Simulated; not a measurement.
# InPd (111): surface energy and levels, part 3 of 4

The task, for InPd: relax the bulk, then compute energy, relaxation and work function or band edges of the (111) face.

DFT PBE, scalar-relativistic, plane waves, PAW. The steps go on from the part before.

## Step 6: The slab as cut, atoms at the bulk's places

The cell repeats along c, and a dipole correction in the vacuum removes the field between the copies.

input.yaml reads:

```yaml
crystal:
  lattice:
    - [4.6743486048, 0.0, 0.0]
    - [-2.3371743024, 4.0481046379, 0.0]
    - [0.0, 0.0, 27.4039163751]
  atoms:
    - { symbol: Pd, position: [0.3333333333, 0.6666666667, 0.2736835092] }
    - { symbol: In, position: [0.6666666667, 0.3333333333, 0.3085014309] }
    - { symbol: Pd, position: [0.0, 0.0, 0.3433193525] }
    - { symbol: In, position: [0.3333333333, 0.6666666667, 0.3781372742] }
    - { symbol: Pd, position: [0.6666666667, 0.3333333333, 0.4129551959] }
    - { symbol: In, position: [0.0, 0.0, 0.4477731175] }
    - { symbol: Pd, position: [0.3333333333, 0.6666666667, 0.4825910392] }
    - { symbol: In, position: [0.6666666667, 0.3333333333, 0.5174089608] }
    - { symbol: Pd, position: [0.0, 0.0, 0.5522268825] }
    - { symbol: In, position: [0.3333333333, 0.6666666667, 0.5870448041] }
    - { symbol: Pd, position: [0.6666666667, 0.3333333333, 0.6218627258] }
    - { symbol: In, position: [0.0, 0.0, 0.6566806475] }
    - { symbol: Pd, position: [0.3333333333, 0.6666666667, 0.6914985691] }
    - { symbol: In, position: [0.6666666667, 0.3333333333, 0.7263164908] }
basis:
  ecutwfc: 420
kpoints:
  mp_grid: { grid: [9, 9, 1] }
hamiltonian:
  xc: pbe
scf:
  occupations: { method: gaussian, width: 0.1 }
output:
  forces: true
  stress: true
  eigenvalues: true
  write_density: true
  write_potential: true
  elf: true
  volumetric_format: npy
efield:
  axis: 3
  dipole_correction: true
```

Run with:

```console
$ dft run input.yaml --threads 2 --pin off --max-ram 5120MiB --backend cpu --events-out ev --progress --plain --runs-dir out
```

Log:

```text
Warning: RAYON_NUM_THREADS=2 ignored (pool sized by the plan → 2); use --threads N
Engine: dft, x86_64-unknown-linux-gnu
Pseudopotentials: kind: paw
Pseudopotential: Pd, paw, valence charge 18, recommended cutoff 420 eV (normal), Pd.paw
Pseudopotential: In, paw, valence charge 13, recommended cutoff 420 eV (normal), In.paw
Functional definition: PBE
  parameter kappa = 0.804
  parameter beta = 0.06672455060314922
  exchange = pbe_x(kappa = kappa, mu = beta*pi^2/3)
  correlation = pbe_c(beta = beta)
Crystal: 14 atoms, lattice volume = 518.544 Å³
Basis set: ecut = 420 eV, 10189 PW (Γ), exchange–correlation on 64×64×384 points (8 copies of the dense FFT grid, shifted against one another)
Bands: 131, of which v1, the nominal top of the filled ones, is band 109 counted from 1 (108 counted from 0)
Symmetry: 6 space group operations
Space group: P3m1 (ITA 156), of the structure as read, at distance tolerance 8.0e-5 Å
k-points: 12 of 81 (time reversal used)
Non-local potential: Pd, projectors of the file, l = 0: 2, l = 1: 2, l = 2: 2, l = 3: 1
Non-local potential: In, projectors of the file, l = 0: 2, l = 1: 2, l = 2: 2, l = 3: 2
PAW form: soft (Blöchl's): semilocal exchange-correlation on the pseudo side does not see the compensation charge
PAW one-centre angular grid: Pd, 590 points (default); XC on 64 Gauss nodes
PAW one-centre angular grid: In, 590 points (default); XC on 64 Gauss nodes
Initial density: superposition of atomic densities (neutral atoms: chi_scale 0, normalization atom), corrected by the library's trained network
Initial wavefunctions: pseudopotential atomic-orbital guess
Functional: x = pbe(κ = 0.804, μ = 0.2195149727645171), c = pbe(β = 0.06672455060314922)
SCF iter   1: F=—  HF=-87999.248363 eV  |F-HF|=—  |Δ(HF+E_count)|=         —  Δρ=2.42e-3  dr2=4.57e-1  ethr=1.77e-3  p=0.042 e·Å  D=1.45e-2 V/Å  ΔV_dip=-0.40 eV  dr2_dipole=4.30e-1  V_vac-E_F(+/−)=4.02/4.42 eV  ⟨swp⟩=7.7  Hψ=6808  notcnv=0  defer=67
efield: sawtooth ramp at fractional position 0.9500 (placed from the atoms, in the widest stretch of the axis that holds none; the zero of the levels goes with the place), width 0.1000; the density the first Hamiltonian is built on has a dipole p = 0.042 e·Å; the dipole correction subtracts the counter field D = 1.45e-2 V/Å, which shifts the + side's vacuum level by -0.40 eV against the − side's; the planar-averaged density in the ramp window peaks in size at 1.1e-5 e/Å³
preconditioner: auto → LDOS  [metal: Δε(μ)=0.080 eV  Ē_g=11.874 eV  σ=0.100 eV  W_gap=0.39  n_scr=110 (ndim 8)  ℏωp=20.7 eV  f_vac=0.462  D(μ)=5.99/eV (n_scr^D=12)  β→1.0]
SCF iter   2: F=—  HF=-87999.227533 eV  |F-HF|=—  |Δ(HF+E_count)|=   2.08e-2  Δρ=1.65e-3  dr2=2.10e-2  ethr=2.11e-4  p=-0.008 e·Å  D=-2.95e-3 V/Å  ΔV_dip=0.08 eV  dr2_dipole=4.94e-3  V_vac-E_F(+/−)=4.37/4.29 eV  ⟨swp⟩=2.0  Hψ=2257  notcnv=0  defer=102
SCF iter   3: F=—  HF=-87999.224345 eV  |F-HF|=—  |Δ(HF+E_count)|=   3.19e-3  Δρ=9.88e-4  dr2=6.78e-3  ethr=9.67e-6  p=-0.002 e·Å  D=-7.29e-4 V/Å  ΔV_dip=0.02 eV  dr2_dipole=1.67e-3  V_vac-E_F(+/−)=4.36/4.34 eV  ⟨swp⟩=2.8  Hψ=2759  notcnv=0  defer=102
SCF iter   4: F=—  HF=-87999.223021 eV  |F-HF|=—  |Δ(HF+E_count)|=   1.32e-3  Δρ=1.03e-4  dr2=2.03e-4  ethr=3.13e-6  p=-0.005 e·Å  D=-1.77e-3 V/Å  ΔV_dip=0.05 eV  dr2_dipole=1.12e-4  V_vac-E_F(+/−)=4.38/4.33 eV  ⟨swp⟩=2.2  Hψ=2352  notcnv=0  defer=102
SCF iter   5: F=—  HF=-87999.223010 eV  |F-HF|=—  |Δ(HF+E_count)|=   1.08e-5  Δρ=5.28e-5  dr2=2.54e-5  ethr=9.34e-8  p=-0.006 e·Å  D=-2.06e-3 V/Å  ΔV_dip=0.06 eV  dr2_dipole=1.13e-6  V_vac-E_F(+/−)=4.39/4.33 eV  ⟨swp⟩=2.1  Hψ=2439  notcnv=0  defer=102
SCF iter   6: F=—  HF=-87999.223530 eV  |F-HF|=—  |Δ(HF+E_count)|=   5.20e-4  Δρ=1.57e-5  dr2=1.80e-6  ethr=1.17e-8  p=-0.006 e·Å  D=-2.19e-3 V/Å  ΔV_dip=0.06 eV  dr2_dipole=4.11e-8  V_vac-E_F(+/−)=4.39/4.33 eV  ⟨swp⟩=2.0  Hψ=2479  notcnv=0  defer=102
SCF iter   7: F=—  HF=-87999.223531 eV  |F-HF|=—  |Δ(HF+E_count)|=   3.50e-7  Δρ=5.14e-6  dr2=1.94e-7  ethr=8.29e-10  p=-0.006 e·Å  D=-2.24e-3 V/Å  ΔV_dip=0.06 eV  dr2_dipole=1.41e-9  V_vac-E_F(+/−)=4.39/4.33 eV  ⟨swp⟩=2.8  Hψ=3183  notcnv=0  defer=102
SCF iter   8: F=-87999.223531 eV  HF=-87999.223531 eV  |F-HF|=5.17e-9  |Δ(HF+E_count)|=   7.42e-8  Δρ=1.81e-6  dr2=2.54e-8  ethr=4.61e-11  p=-0.006 e·Å  D=-2.26e-3 V/Å  ΔV_dip=0.06 eV  dr2_dipole=5.79e-10  V_vac-E_F(+/−)=4.39/4.33 eV  ⟨swp⟩=20.3  Hψ=14293  notcnv=0
SCF 1 converged in 8 iterations: F = -87999.223531 eV  dr2 = 2.54e-8
WARN: The output density's exchange-correlation potential varies sharply where the density is thin. Do not read a vacuum level from v_tot or v_xc, or from such a field of the output density. On a cell that repeats whose density bears no net charge and no dipole along the vacuum's axis use v_es (v_loc + v_h of the components); under efield.dipole_correction with no amplitude use v_es + v_field, which holds any external_charges[].barrier, or the levels of the report's work_function block, which leave it out; under a non-zero efield.amplitude the vacuum is tilted and has no level; on a cell that repeats and bears such a dipole with no correction it is tilted too, and efield.dipole_correction with no amplitude gives each side of its ramp a level where efield: is served; in a cell that repeats whose density bears a net charge (total_charge, or a fill off its count) it is curved and has none; of a slab under crystal.periodic whose density bears no net charge use v_es, which has a level on each side, short of where the two are joined; of another it falls or rises all the way out and has none; of a slab beside external_charges read slab_vacuum_level instead, which it has where they leave it neutral. The grid or the basis barely resolves most such structure, and the values can differ between equally converged runs; as a rule a tighter scf.convergence.dr2_threshold does not remove it. Where the density itself ripples (under the LDA too) a higher basis.ecutwfc lessens it. The files hold the spikes' plane waves up to the density's cutoff. Files: v_tot_of_output_density and the like, and their columns of v_z.tsv (output.write_potential); v_xc_of_output_density and the like, and their columns of v_comp_z.tsv (output.write_potential_components). Measured: with its Gaussian average of σ = 0.25 Å subtracted twice, the exchange-correlation potential is over 0.1 eV at 15 of the grid points where the equally averaged density (valence and model cores) is under 1e-3 e/Å³, and 0.196 eV at the most among them, at an averaged density of 1.4e-8 e/Å³. The input density's (outcome.potential() and, of a run that writes arrays, v_tot and v_xc) is over 0.1 eV, so measured, at 6 points of its own thin density, 0.154 eV at the most. See output.write_potential in the manual, Limitations
SCF converged after 8 iterations
Free energy (F): -87999.223531 eV
Harris-Foulkes:  -87999.223531 eV  (|F-HF|=5.17e-9)
Internal energy: -87999.191041 eV  (E = F + TS)
E sigma→0 (E₀):  -87999.207286 eV
Entropy (-TS):   -0.032489 eV (-2.321 meV/atom)
Fermi energy:    5.584871 eV
Dipole field:    D = -0.002281 V/Å  (p = -0.006538 e·Å, saw-weighted, corrected)
Work function:   Φ+ = 4.3934 eV   Φ− = 4.3309 eV
Levels:          The Fermi level and band energies are counted from a zero that moves with the ramp; work functions are not
--- Per-component energies (eV) ---
  E_band       = -3372.472099
  E_kinetic    = 5306.464539
  E_local      = -290952.574242  (includes V_loc(G=0)·N_el)
  E_nonlocal   = 4095.922958
  E_hartree    = 142399.306879
  E_xc         = -2686.064299
  E_vxc        = -2174.290420  (∫ρ·V_xc dr)
  E_paw        = -55346.788684  (= ΣΔE_a)
  E_vpaw       = -4446.577467  (= ΣTr[D̂ρ^β])
  E_aug_tail   = 0.001666  (compensation charges beyond the density's cutoff)
  E_efield     = 0.000007  (sawtooth field / dipole correction)
  E_vefield    = -0.038080  (∫n·V_field dr)
  E_ewald      = 109184.540135
  E_smearing   = -0.032489  (= −TS)
  E_closure    = 0.000000  (closes the sum)
  Σ components = -87999.223531   (vs F -87999.223531, Δ=0.00e0)
--- Forces (eV/Å), atoms counted from 1 ---
  atom   1  Pd    -0.00000000     0.00000000     1.31763217
  atom   2  In     0.00000000    -0.00000000    -0.83870139
  atom   3  Pd    -0.00000000    -0.00000000    -0.08967460
  atom   4  In     0.00000000     0.00000000    -0.34803616
  atom   5  Pd     0.00000000    -0.00000000     0.08246763
  atom   6  In     0.00000000     0.00000000    -0.22531442
  atom   7  Pd    -0.00000000     0.00000000     0.07016968
  atom   8  In     0.00000000     0.00000000     0.02733857
  atom   9  Pd    -0.00000000     0.00000000    -0.16101767
  atom  10  In    -0.00000000     0.00000000     0.22475703
  atom  11  Pd    -0.00000000     0.00000000    -0.32033383
  atom  12  In    -0.00000000     0.00000000     0.38168873
  atom  13  Pd    -0.00000000     0.00000000    -0.31741682
  atom  14  In    -0.00000000     0.00000000     0.19649345
  max |Σ_I F_I| component: 5.24e-5 eV/Å
--- Stress (GPa, compression-positive) ---
       -1.533420      -0.000000       0.000000
       -0.000000      -1.533420      -0.000000
        0.000000      -0.000000      -0.522488
  P = ⅓ Tr σ = -1.1964 GPa (-11.964 kbar)
--- Band table (eV; the first three rows and the last of 12) ---
  k-point 0: bands = ["-78.8966", "-78.8798", "-78.8660", "-78.8280", "-78.6734", "-78.6439", "-77.8974", "-44.6600", "-44.6563", "-44.6563", "-44.6451", "-44.6451", "-44.6308", "-44.6308", "-44.6302", "-44.6162", "-44.5901", "-44.5901", "-44.5821", "-44.4447", "-44.4447", "-44.4158", "-44.4158", "-44.3905", "-44.3484", "-43.6883", "-43.6883", "-43.6375", "-9.2923", "-9.2923", "-9.2031", "-9.1927", "-9.1927", "-9.1479", "-9.1479", "-9.1158", "-9.0991", "-9.0991", "-9.0321", "-9.0296", "-9.0296", "-9.0104", "-9.0104", "-8.9565", "-8.9565", "-8.9528", "-8.8950", "-8.8900", "-8.8900", "-8.8773", "-8.8773", "-8.7997", "-8.7997", "-8.6700", "-8.6564", "-8.6564", "-8.6331", "-8.5932", "-8.5932", "-8.5727", "-8.5727", "-8.5334", "-8.5334", "-4.0099", "-3.3013", "-2.3278", "-1.2256", "-0.2175", "0.5394", "1.0301", "1.0301", "1.4345", "1.4345", "1.8687", "1.8990", "1.8990", "1.9319", "1.9319", "2.1013", "2.1013", "2.2818", "2.2818", "2.7553", "2.7828", "2.7828", "2.9244", "3.0292", "3.0292", "3.0494", "3.0494", "3.0756", "3.2885", "3.2885", "3.3672", "3.4163", "3.4163", "3.7609", "3.7609", "3.7913", "3.8305", "3.8305", "4.1492", "4.1492", "4.4812", "5.4860", "6.5258", "7.1950", "7.7708", "8.1155", "8.2664", "8.2664", "8.2976", "8.2976", "8.4109", "8.7014", "8.7014", "8.8063", "8.8063", "8.8896", "9.3077", "9.3077", "9.3189", "9.3890", "9.4911", "9.4911", "9.9250", "9.9250", "10.1403", "10.2084", "10.5034", "10.5034"]
  k-point 1: bands = ["-78.8966", "-78.8798", "-78.8660", "-78.8280", "-78.6734", "-78.6439", "-77.8974", "-44.6605", "-44.6564", "-44.6559", "-44.6452", "-44.6451", "-44.6328", "-44.6307", "-44.6281", "-44.6163", "-44.5901", "-44.5900", "-44.5821", "-44.4448", "-44.4447", "-44.4158", "-44.4158", "-44.3905", "-44.3484", "-43.6883", "-43.6883", "-43.6375", "-9.2878", "-9.2791", "-9.2038", "-9.1965", "-9.1865", "-9.1450", "-9.1414", "-9.1122", "-9.1012", "-9.0956", "-9.0313", "-9.0299", "-9.0299", "-9.0110", "-9.0096", "-8.9587", "-8.9568", "-8.9529", "-8.8949", "-8.8909", "-8.8907", "-8.8830", "-8.8770", "-8.8104", "-8.8000", "-8.6699", "-8.6572", "-8.6572", "-8.6329", "-8.5939", "-8.5937", "-8.5802", "-8.5724", "-8.5409", "-8.5333", "-3.8826", "-3.1754", "-2.2073", "-1.1249", "-0.1738", "0.5195", "0.8749", "1.1023", "1.3761", "1.4995", "1.7757", "1.9255", "1.9333", "1.9552", "2.0263", "2.0354", "2.1155", "2.1873", "2.3048", "2.7171", "2.7296", "2.8468", "2.8795", "2.9539", "2.9656", "3.0474", "3.0921", "3.1604", "3.2429", "3.2542", "3.3262", "3.4024", "3.4099", "3.6743", "3.7493", "3.7739", "3.8208", "3.8367", "4.0890", "4.1416", "4.5756", "5.6235", "6.3406", "6.5566", "6.9323", "7.0187", "7.3748", "7.5954", "7.7605", "7.9220", "8.0720", "8.4272", "8.4342", "8.8041", "9.1512", "9.3292", "9.4199", "9.6288", "9.6619", "9.8754", "10.0732", "10.1425", "10.1741", "10.2426", "10.3705", "10.6182", "10.6770", "10.8597"]
  k-point 2: bands = ["-78.8966", "-78.8798", "-78.8660", "-78.8280", "-78.6734", "-78.6439", "-77.8974", "-44.6614", "-44.6568", "-44.6554", "-44.6454", "-44.6450", "-44.6348", "-44.6306", "-44.6258", "-44.6167", "-44.5900", "-44.5898", "-44.5821", "-44.4448", "-44.4447", "-44.4158", "-44.4157", "-44.3905", "-44.3483", "-43.6884", "-43.6883", "-43.6374", "-9.2762", "-9.2428", "-9.2192", "-9.1862", "-9.1687", "-9.1379", "-9.1239", "-9.1124", "-9.0960", "-9.0865", "-9.0329", "-9.0328", "-9.0300", "-9.0122", "-9.0070", "-8.9645", "-8.9598", "-8.9534", "-8.9011", "-8.8946", "-8.8932", "-8.8919", "-8.8761", "-8.8386", "-8.8007", "-8.6701", "-8.6602", "-8.6594", "-8.6328", "-8.5991", "-8.5968", "-8.5960", "-8.5716", "-8.5590", "-8.5330", "-3.5049", "-2.8040", "-1.8574", "-0.8545", "-0.1276", "0.3374", "0.5765", "1.3108", "1.3431", "1.5587", "1.6866", "1.7724", "1.9295", "1.9523", "2.0756", "2.0911", "2.1588", "2.2736", "2.3677", "2.6438", "2.6553", "2.7756", "2.8885", "2.8896", "2.9214", "2.9766", "3.0437", "3.0902", "3.1742", "3.1791", "3.2977", "3.3501", "3.4083", "3.4776", "3.6859", "3.7101", "3.7979", "3.8732", "3.9843", "4.1186", "4.7600", "5.0708", "5.3723", "5.8911", "5.8986", "6.1587", "6.6057", "6.6793", "7.2621", "7.4641", "7.6306", "7.7719", "8.2198", "8.5509", "8.8916", "8.9173", "9.4544", "9.8079", "9.9930", "10.2117", "10.4403", "10.5864", "10.8262", "10.9883", "11.2433", "11.3095", "11.4682", "11.6592"]
  k-point 11: bands = ["-78.8965", "-78.8798", "-78.8660", "-78.8281", "-78.6734", "-78.6439", "-77.8974", "-44.6630", "-44.6582", "-44.6545", "-44.6470", "-44.6433", "-44.6377", "-44.6299", "-44.6221", "-44.6180", "-44.5898", "-44.5893", "-44.5821", "-44.4449", "-44.4448", "-44.4158", "-44.4158", "-44.3904", "-44.3482", "-43.6884", "-43.6884", "-43.6374", "-9.1970", "-9.1881", "-9.1717", "-9.1679", "-9.1605", "-9.1401", "-9.1011", "-9.0940", "-9.0795", "-9.0718", "-9.0500", "-9.0416", "-9.0372", "-9.0001", "-8.9801", "-8.9695", "-8.9688", "-8.9511", "-8.9346", "-8.9329", "-8.9009", "-8.8990", "-8.8975", "-8.8737", "-8.8140", "-8.6743", "-8.6741", "-8.6682", "-8.6364", "-8.6328", "-8.6189", "-8.6056", "-8.5875", "-8.5843", "-8.5432", "-1.0919", "-1.0796", "-1.0652", "-0.7368", "-0.5852", "-0.2796", "0.1575", "1.0119", "1.0450", "1.2232", "1.5550", "1.5659", "1.7238", "2.1507", "2.2963", "2.3085", "2.3440", "2.3797", "2.4071", "2.4130", "2.5689", "2.6579", "2.7036", "2.7398", "2.8618", "2.9137", "2.9152", "3.0413", "3.0776", "3.0923", "3.1224", "3.1405", "3.1543", "3.2123", "3.2545", "3.3042", "3.4357", "3.5206", "3.5515", "3.8032", "3.8051", "4.3211", "4.4745", "4.6734", "4.8486", "4.9767", "5.2599", "5.8609", "5.9401", "5.9890", "6.4710", "7.4844", "8.4635", "8.8511", "9.1817", "9.8056", "10.7397", "10.7613", "11.3784", "11.6046", "11.7323", "11.7774", "11.8857", "11.9323", "12.1068", "12.2093", "12.4043", "12.5726"]
```

It took 47 s on 2 threads of Intel Xeon Platinum 8488C (Sapphire Rapids), shared host; peak memory 1.4 GiB.

Read from this run: work function 4.39 eV (top face), 4.33 eV (bottom face); dipole along +c -0.007 e·Å per cell.

Plane-averaged electrostatic potential energy of an electron across the slab, counted from the Fermi level:

z (Å), V (eV) and a bar:
```
     1.71       4.33 ##############################
     2.28       4.33 ##############################
     2.57       4.33 ##############################
     3.14       4.33 ##############################
     3.71       4.33 ##############################
     4.28       4.33 ##############################
     4.57       4.32 ##############################
     5.14       4.29 ##############################
     5.71       4.16 #############################
     5.99       3.98 #############################
     6.57       2.62 ##########################
     7.14      -2.65 ##############
     7.71      -6.67 ####
     7.99      -6.96 ####
     8.56      -6.37 #####
     9.13      -8.23 #
     9.42      -8.29 
     9.99      -7.71 ##
    10.56      -7.06 ###
    11.13      -8.43 
    11.42      -8.44 
    11.99      -7.50 ##
    12.56      -7.53 ##
    12.85      -8.34 
    13.42      -8.50 
    13.99      -7.18 ###
    14.56      -7.87 #
    14.84      -8.45 
    15.41      -8.44 
    15.99      -6.83 ####
    16.27      -7.09 ###
    16.84      -8.45 
    17.41      -8.24 #
    17.98      -6.53 #####
    18.27      -7.27 ###
    18.84      -8.27 #
    19.41      -7.75 ##
    19.70      -6.31 #####
    20.27      -2.94 #############
    20.84       1.94 ########################
    21.41       3.80 #############################
    21.69       4.10 #############################
    22.27       4.32 ##############################
    22.84       4.38 ##############################
    23.12       4.39 ##############################
    23.69       4.39 ##############################
    24.26       4.39 ##############################
    24.83       4.39 ##############################
    25.12       4.39 ##############################
    25.69       4.39 ##############################
```

Density in a lattice plane of the grid's cell (edges 4.67 and 27.40 Å, at 0.333 of the third edge), which holds In and Pd.

Values in e/Å³, 12 rows by 6 columns:
```
 0.00  0.00  0.00  0.00  0.00  0.00
 0.00  0.00  0.00  0.00  0.00  0.00
 0.06  0.03  0.06  0.47  2.85  0.47
 0.16  0.24  0.16  0.18  0.31  0.18
 0.16  0.22  0.16  0.24  0.61  0.24
 0.16  0.18  0.16  0.71  5.35  0.71
 0.16  0.15  0.16  2.08 13.54  2.06
 0.16  0.20  0.16  0.42  2.28  0.42
 0.06  0.08  0.06  0.05  0.06  0.05
 0.00  0.00  0.00  0.00  0.00  0.00
 0.00  0.00  0.00  0.00  0.00  0.00
 0.00  0.00  0.00  0.00  0.00  0.00
```
Columns run along the first of these edges and rows up along the second, over one cell in 6 and 12 even steps from the bottom left corner. Atoms in the plane (fractional): In at (0.67, 0.31), Pd at (0.67, 0.41), In at (0.67, 0.52), Pd at (0.67, 0.62), In at (0.67, 0.73).

ELF in the same plane.

Values, 12 rows by 6 columns:
```
0.00 0.00 0.00 0.00 0.00 0.00
0.01 0.00 0.01 0.08 0.15 0.08
0.33 0.16 0.33 0.29 0.19 0.29
0.27 0.25 0.27 0.21 0.22 0.21
0.25 0.24 0.26 0.20 0.28 0.20
0.24 0.20 0.24 0.25 0.05 0.25
0.24 0.25 0.24 0.46 0.26 0.46
0.23 0.20 0.23 0.22 0.20 0.21
0.14 0.12 0.14 0.27 0.32 0.27
0.00 0.00 0.00 0.00 0.00 0.00
0.00 0.00 0.00 0.00 0.00 0.00
0.00 0.00 0.00 0.00 0.00 0.00
```
Columns run along the first of these edges and rows up along the second, over one cell in 6 and 12 even steps from the bottom left corner. Atoms in the plane (fractional): In at (0.67, 0.31), Pd at (0.67, 0.41), In at (0.67, 0.52), Pd at (0.67, 0.62), In at (0.67, 0.73).

Both are smooth fields of the valence electrons: close to the nuclei they are not physical.

Maxima of ELF outside the ion cores: 0.57 outside the outer layer, 1.9 Å from In.

(Part 3 of 4 ends here.)
